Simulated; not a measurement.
# BGeH (singlet): wave-function methods side by side at distance B2–H3 = 2.151 Å, cc-pVDZ, part 2 of 2

Gaussian basis; cc-pVDZ, core rule «outside noble gas», up to 15 orbitals frozen. Earlier steps stand in the parts before.

**9. CASSCF and MRCISD+Q, 2 electrons in 2 orbitals**

The input, in.yaml:

```yaml
crystal:
  periodic: [false, false, false]
  atoms:
    - {symbol: Ge, position_ang: [0.000000, 0.000000, -2.025540]}
    - {symbol: B, position_ang: [0.000000, 0.000000, -0.062730]}
    - {symbol: H, position_ang: [0.000000, 0.000000, 2.088270]}
basis:
  gaussian: {orbitals: cc-pVDZ}
correlation: {method: fic_mrcisd_q, electrons: outside_noble_gas, active_space: {window: {electrons: 2, orbitals: 2}}}
```

Launch:

```console
$ dft run in.yaml --threads 1 --pin off --events-out ev --progress --plain --max-ram 2393MiB
```

Output, cut to the lines that bear on the results:

```text
Functional definition: HF
  name "HF"
  cite "Fock, Z. Phys. 61, 126 (1930) doi:10.1007/BF01340294"
  parent pbe
[...]
506 factors; integrals over basis functions are off by at most 1.8e-3 eV
[...]
mean field -57153.10954894 eV, -2100.3380361544 hartree, gradient 5.7e-6 eV, S^2 0.000000; 4 other end points of the search recorded, 0 dependent functions left out; unrestricted orbitals would lower it
reference -57153.10954894 eV, -2100.3380361544 hartree; 19, 19 occupied and 27, 27 virtual orbitals, 506 factors
state -57154.38323502 eV, -2100.3848432547 hartree
contracted CI cycle   1: correlation 0.00000000 eV, 0.0000000000 hartree, residual 1.22e1 eV
contracted CI cycle   2: correlation -3.65789007 eV, -0.1344249805 hartree, residual 2.50e0 eV
contracted CI cycle   3: correlation -3.85037788 eV, -0.1414987773 hartree, residual 9.18e-1 eV
contracted CI cycle   4: correlation -3.87601228 eV, -0.1424408240 hartree, residual 3.39e-1 eV
[...]
contracted CI cycle   7: correlation -4.60576468 eV, -0.1692587301 hartree, residual 4.17e-2 eV
contracted CI cycle   8: correlation -4.60581379 eV, -0.1692605350 hartree, residual 1.44e-2 eV
contracted CI cycle   9: correlation -4.60582039 eV, -0.1692607774 hartree, residual 5.19e-3 eV
contracted CI cycle  10: correlation -4.60582118 eV, -0.1692608064 hartree, residual 1.75e-3 eV
contracted CI cycle  11: correlation -4.60582127 eV, -0.1692608096 hartree, residual 5.75e-4 eV
state -57153.48668037 eV, -2100.3518954788 hartree; corrected -57158.90004341 eV, -2100.5508329014 hartree
state -57153.48668037 eV, -2100.3518954788 hartree; corrected -57158.90004341 eV, -2100.5508329014 hartree
the orbitals are reached from a further start. From the first start the search ends at -57154.38322776 eV, -2100.3848429879 hartree
WARN: the results are in doubt because another end's mean lies 0.897 eV lower, and its corrected mean 0.096 eV higher
Total energy: -57158.90004341 eV, -2100.5508329014 hartree
In doubt: another end's mean lies 0.897 eV lower, and its corrected mean 0.096 eV higher
```

Wall time 1.7 s (1 thread of Intel Xeon 6975P-C, shared host).

From the report: 4 determinants; active occupations 1.00, 1.00. Mind the lines of doubt at the end of the log.

**10. CASSCF and NEVPT2, 2 electrons in 2 orbitals**

in.yaml: that of step 9 with these lines changed.

```diff
@@ -8,2 +8,2 @@
   gaussian: {orbitals: cc-pVDZ}
-correlation: {method: fic_mrcisd_q, electrons: outside_noble_gas, active_space: {window: {electrons: 2, orbitals: 2}}}
+correlation: {method: sc_nevpt2, electrons: outside_noble_gas, active_space: {window: {electrons: 2, orbitals: 2}}}
```

Same command.

Output, cut to the lines that bear on the results:

```text
Functional definition: HF
  name "HF"
  cite "Fock, Z. Phys. 61, 126 (1930) doi:10.1007/BF01340294"
  parent pbe
[...]
506 factors; integrals over basis functions are off by at most 1.8e-3 eV
[...]
mean field -57153.10954894 eV, -2100.3380361544 hartree, gradient 5.7e-6 eV, S^2 0.000000; 4 other end points of the search recorded, 0 dependent functions left out; unrestricted orbitals would lower it
reference -57153.10954894 eV, -2100.3380361544 hartree; 19, 19 occupied and 27, 27 virtual orbitals, 506 factors
state -57154.38323502 eV, -2100.3848432547 hartree
state -57154.38323502 eV, -2100.3848432547 hartree; corrected -57157.64189878 eV, -2100.5045969391 hartree
state -57153.48668037 eV, -2100.3518954788 hartree
state -57153.48668037 eV, -2100.3518954788 hartree; corrected -57157.38116466 eV, -2100.4950151368 hartree
state -57154.38323502 eV, -2100.3848432547 hartree; corrected -57157.64189878 eV, -2100.5045969391 hartree
Total energy: -57157.64189878 eV, -2100.5045969391 hartree
```

Wall time 1.6 s (1 thread of Intel Xeon 6975P-C, shared host).

From the report: 4 determinants; active occupations 1.81, 0.19.

**11. CASSCF and MRCISD+Q, 8 electrons in 9 orbitals**

in.yaml: that of step 10 with these lines changed.

```diff
@@ -8,2 +8,2 @@
   gaussian: {orbitals: cc-pVDZ}
-correlation: {method: sc_nevpt2, electrons: outside_noble_gas, active_space: {window: {electrons: 2, orbitals: 2}}}
+correlation: {method: fic_mrcisd_q, electrons: outside_noble_gas, active_space: {window: {electrons: 8, orbitals: 9}, shells: [{species: B, l: s, shell: 2}, {species: B, l: p, shell: 2}, {species: Ge, l: s, shell: 4}, {species: Ge, l: p, shell: 4}, {species: H, l: s, shell: 1}]}}
```

Same command.

Output, cut to the lines that bear on the results:

```text
Functional definition: HF
  name "HF"
  cite "Fock, Z. Phys. 61, 126 (1930) doi:10.1007/BF01340294"
  parent pbe
[...]
856 factors; integrals over basis functions are off by at most 1.9e-7 eV
[...]
mean field -57153.10958390 eV, -2100.3380374391 hartree, gradient 5.9e-6 eV, S^2 0.000000; 3 other end points of the search recorded, 0 dependent functions left out; unrestricted orbitals would lower it
reference -57153.10958390 eV, -2100.3380374391 hartree; 19, 19 occupied and 27, 27 virtual orbitals, 856 factors
state -57156.58764785 eV, -2100.4658539319 hartree
contracted CI cycle   1: correlation 0.00000000 eV, 0.0000000000 hartree, residual 9.40e0 eV
contracted CI cycle   2: correlation -1.99206907 eV, -0.0732071879 hartree, residual 2.06e0 eV
contracted CI cycle   3: correlation -2.07693083 eV, -0.0763258001 hartree, residual 4.19e-1 eV
contracted CI cycle   4: correlation -2.08051121 eV, -0.0764573769 hartree, residual 1.01e-1 eV
contracted CI cycle   5: correlation -2.08072144 eV, -0.0764651025 hartree, residual 2.70e-2 eV
contracted CI cycle   6: correlation -2.08073561 eV, -0.0764656232 hartree, residual 6.80e-3 eV
contracted CI cycle   7: correlation -2.08073651 eV, -0.0764656563 hartree, residual 1.79e-3 eV
contracted CI cycle   8: correlation -2.08073657 eV, -0.0764656586 hartree, residual 4.68e-4 eV
state -57156.58764785 eV, -2100.4658539319 hartree; corrected -57158.78220547 eV, -2100.5465024369 hartree
Total energy: -57158.78220547 eV, -2100.5465024369 hartree
Checks for a lower state left out: starts, orbital_swaps
```

It took 5.5 s on 1 thread of Intel Xeon 6975P-C, shared host; peak memory 0.36 GiB.

From the report: 4,076 determinants; active occupations 1.96, 1.92, 1.89, 1.80, 0.20, 0.11, 0.06, 0.03, 0.03.

**12. CASSCF and NEVPT2, 8 electrons in 9 orbitals**

The input, in.yaml:

```yaml
crystal:
  periodic: [false, false, false]
  atoms:
    - {symbol: Ge, position_ang: [0.000000, 0.000000, -2.025540]}
    - {symbol: B, position_ang: [0.000000, 0.000000, -0.062730]}
    - {symbol: H, position_ang: [0.000000, 0.000000, 2.088270]}
basis:
  gaussian: {orbitals: cc-pVDZ}
correlation: {method: sc_nevpt2, electrons: outside_noble_gas, active_space: {window: {electrons: 8, orbitals: 9}, shells: [{species: B, l: s, shell: 2}, {species: B, l: p, shell: 2}, {species: Ge, l: s, shell: 4}, {species: Ge, l: p, shell: 4}, {species: H, l: s, shell: 1}]}}
```

The command is unchanged.

Output, cut to the lines that bear on the results:

```text
Functional definition: HF
  name "HF"
  cite "Fock, Z. Phys. 61, 126 (1930) doi:10.1007/BF01340294"
  parent pbe
[...]
856 factors; integrals over basis functions are off by at most 1.9e-7 eV
[...]
mean field -57153.10958390 eV, -2100.3380374391 hartree, gradient 5.9e-6 eV, S^2 0.000000; 3 other end points of the search recorded, 0 dependent functions left out; unrestricted orbitals would lower it
reference -57153.10958390 eV, -2100.3380374391 hartree; 19, 19 occupied and 27, 27 virtual orbitals, 856 factors
state -57156.58764785 eV, -2100.4658539319 hartree
state -57156.58764785 eV, -2100.4658539319 hartree; corrected -57158.22372595 eV, -2100.5259786930 hartree
Total energy: -57158.22372595 eV, -2100.5259786930 hartree
Checks for a lower state left out: starts, orbital_swaps
```

Wall time 4.2 s (1 thread of Intel Xeon 6975P-C, shared host).

From the report: 4,076 determinants; active occupations 1.96, 1.92, 1.89, 1.80, 0.20, 0.11, 0.06, 0.03, 0.03.

**13. Natural occupations**

Natural occupations of the CASSCF valence state about the gap (report; correlated orbitals 1 to 9): 1.964, 1.919, 1.891, 1.804, 0.201, 0.111, 0.059, 0.026, 0.025. The count of effectively unpaired electrons, Σ n²(2 − n)², is 0.39; a single determinant of this spin has 0.

**14. All levels against the top one**

No level here is safe as a reference; RCCSDT(Q) serves as a yardstick only. Rows without a time come out of other runs: HF, MP2 and CCSD of CCSD(T), CCSDT of CCSDT(Q), CASSCF and MRCISD of the multireference runs.

Differences are taken before rounding.

```
          method  energy from the lowest RHF (meV)  from RCCSDT(Q) (meV)    time
             RHF                               0.0               +5826.4        
             UHF                           -1441.1               +4385.3        
            RMP2                           -4144.0               +1682.4        
            UMP2                           -4383.2               +1443.2        
            CISD                           -4791.4               +1035.0  0.82 s
           RCCSD                           -5347.3                +479.1        
           UCCSD                           -5765.1                 +61.3        
        RCCSD(T)                           -5645.8                +180.6   2.9 s
        UCCSD(T)                           -6060.7                -234.3    14 s
         BCCD(T)                           -5646.1                +180.3     3 s
          RCCSDT                           -5752.7                 +73.8        
          UCCSDT                           -6355.5                -529.1        
       RCCSDT(Q)                           -5826.4                     0   4.9 s
       UCCSDT(Q)                           -6475.1                -648.7    25 s
     CASSCF pair                           -1273.7               +4552.7        
     NEVPT2 pair                           -4532.3               +1294.1   1.6 s
  CASSCF valence                           -3478.1               +2348.3        
  NEVPT2 valence                           -5114.2                +712.2   4.2 s
  MRCISD valence                           -5558.8                +267.6        
MRCISD+Q valence                           -5672.7                +153.8   5.5 s
```

Among the levels timed on like hardware and quicker than the yardstick, those that no quicker one beats, quickest first: CISD (0.82 s, +1035.0 meV); RCCSD(T) (2.9 s, +180.6 meV); BCCD(T) (3 s, +180.3 meV).

Not comparable, so not listed: CASSCF and MRCISD+Q, 2 electrons in 2 orbitals (they don't share determinant, frozen orbitals or solution with the rows shown, or repeat one).

The program flags UCCSD(T), RCCSDT(Q), UCCSDT(Q) as in doubt (see the logs), so the zero of the table is itself unsure.

**15. Results**

This closing draws on all 2 parts.

| quantity | value |
| --- | --- |
| RCCSDT(Q) below the RHF energy | -5.8264 eV |
| RMP2 from RCCSDT(Q) | +1682.4 meV |
| UMP2 from RCCSDT(Q) | +1443.2 meV |
| RCCSD from RCCSDT(Q) | +479.1 meV |
| RCCSD(T) from RCCSDT(Q) | +180.6 meV |
| UCCSD(T) from RCCSDT(Q) | -234.3 meV |
| UCCSDT(Q) from RCCSDT(Q) | -648.7 meV |
| NEVPT2 pair from RCCSDT(Q) | +1294.1 meV |
| NEVPT2 valence from RCCSDT(Q) | +712.2 meV |
| MRCISD+Q valence from RCCSDT(Q) | +153.8 meV |
| T1 diagnostic | 0.025 |
| effectively unpaired electrons | 0.39 |

In words: RCCSD(T) lands +180.6 meV from the yardstick (3.1 % of the correlation energy). CCSD(T) misses by +180.6 meV on the restricted determinant and by -234.3 meV on the unrestricted one; the two need not hold the same state or core. The occupations show some static correlation. Warnings: restricted reference is unstable; spin contamination; large T1 diagnostic.
